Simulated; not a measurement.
AlCo2Si2:

```xyz
5
Lattice="3.8894 0.0000 0.0000 -1.9447 3.3683 0.0000 0.0000 0.0000 4.5878" Properties=species:S:1:pos:R:3 pbc="T T T"
Co    0.0000    2.2455    3.8440
Co    1.9447    1.1228    0.7437
Si    1.9447    1.1228    2.9909
Si    0.0000    2.2455    1.5969
Al    0.0000    0.0000    0.0000
```

The cell comes from a database or a generator and needn't be the stable form of this composition.

Alike in all runs: program unnamed; functional PBEsol; potentials or basis built-in PAW; cutoff 420 eV (not typed: the program's choice for these potentials); k mesh 7 × 7 × 5; occupations fermi-dirac, width 0.05 eV.

Problem. Only the start or the spin constraint differs. Which run ends lowest in energy?
A. collinear spin, ferromagnetic start of up to 1.5 μB; fixed moment 3
B. collinear spin, ferromagnetic start of up to 2 μB; fixed moment 4
C. collinear spin, ferromagnetic start of up to 2.5 μB; fixed moment 5
D. collinear spin, program default start; fixed moment 0
E. collinear spin, ferromagnetic start of up to 0.5 μB; fixed moment 1
F. collinear spin, ferromagnetic start of up to 1 μB; fixed moment 2

Solution. D.

| start | free energy over the lowest (meV/atom) | net moment (μB) | site or absolute moments (μB) | gap |
| --- | --- | --- | --- | --- |
| collinear spin, ferromagnetic start of up to 3 μB; fixed moment 6 | 1337.4 | 6.00 | Co +1.92; Si +0.27; Al +0.18 | - |
| collinear spin, ferromagnetic start of up to 2 μB; fixed moment 4 | 650.0 | 4.00 | Co +1.40; Si +0.15; Al +0.09 | - |
| collinear spin, ferromagnetic start of up to 1 μB; fixed moment 2 | 192.6 | 2.00 | Co +0.77; Si +0.04; Al +0.03 | - |
| collinear spin, ferromagnetic start of up to 4 μB; fixed moment 8 | 2231.7 | 8.00 | Co +2.37; Si +0.40; Al +0.29 | - |
| collinear spin, ferromagnetic start of up to 2.5 μB; fixed moment 5 | 969.3 | 5.00 | Co +1.67; Si +0.21; Al +0.13 | - |
| collinear spin, program default start; fixed moment 0 | 0.0 | 0.00 | - | - |
| collinear spin, ferromagnetic start of up to 0.5 μB; fixed moment 1 | 53.5 | 1.00 | Co +0.40; Si +0.02; Al +0.01 | - |
| collinear spin, ferromagnetic start of up to 1.5 μB; fixed moment 3 | 389.5 | 3.00 | Co +1.10; Si +0.09; Al +0.06 | - |

All polarised runs hold their moment fixed, so the table maps the energy against it. A still lower state may exist.

Caveats: the total moment is fixed, so each spin has its own Fermi level.

Cost: 8 timed runs behind this (PBEsol single point; inputs of 5 atoms) took 2.6 to 5.9 s of wall time each (median 4.5 s), on 2 threads of Arm Neoverse V1. Launch command: `dft run input.yaml --threads 2 --pin off --max-ram 5632MiB --backend cpu --events-out ev --progress --plain --runs-dir out`. The hosts were shared, and the program was a development build.
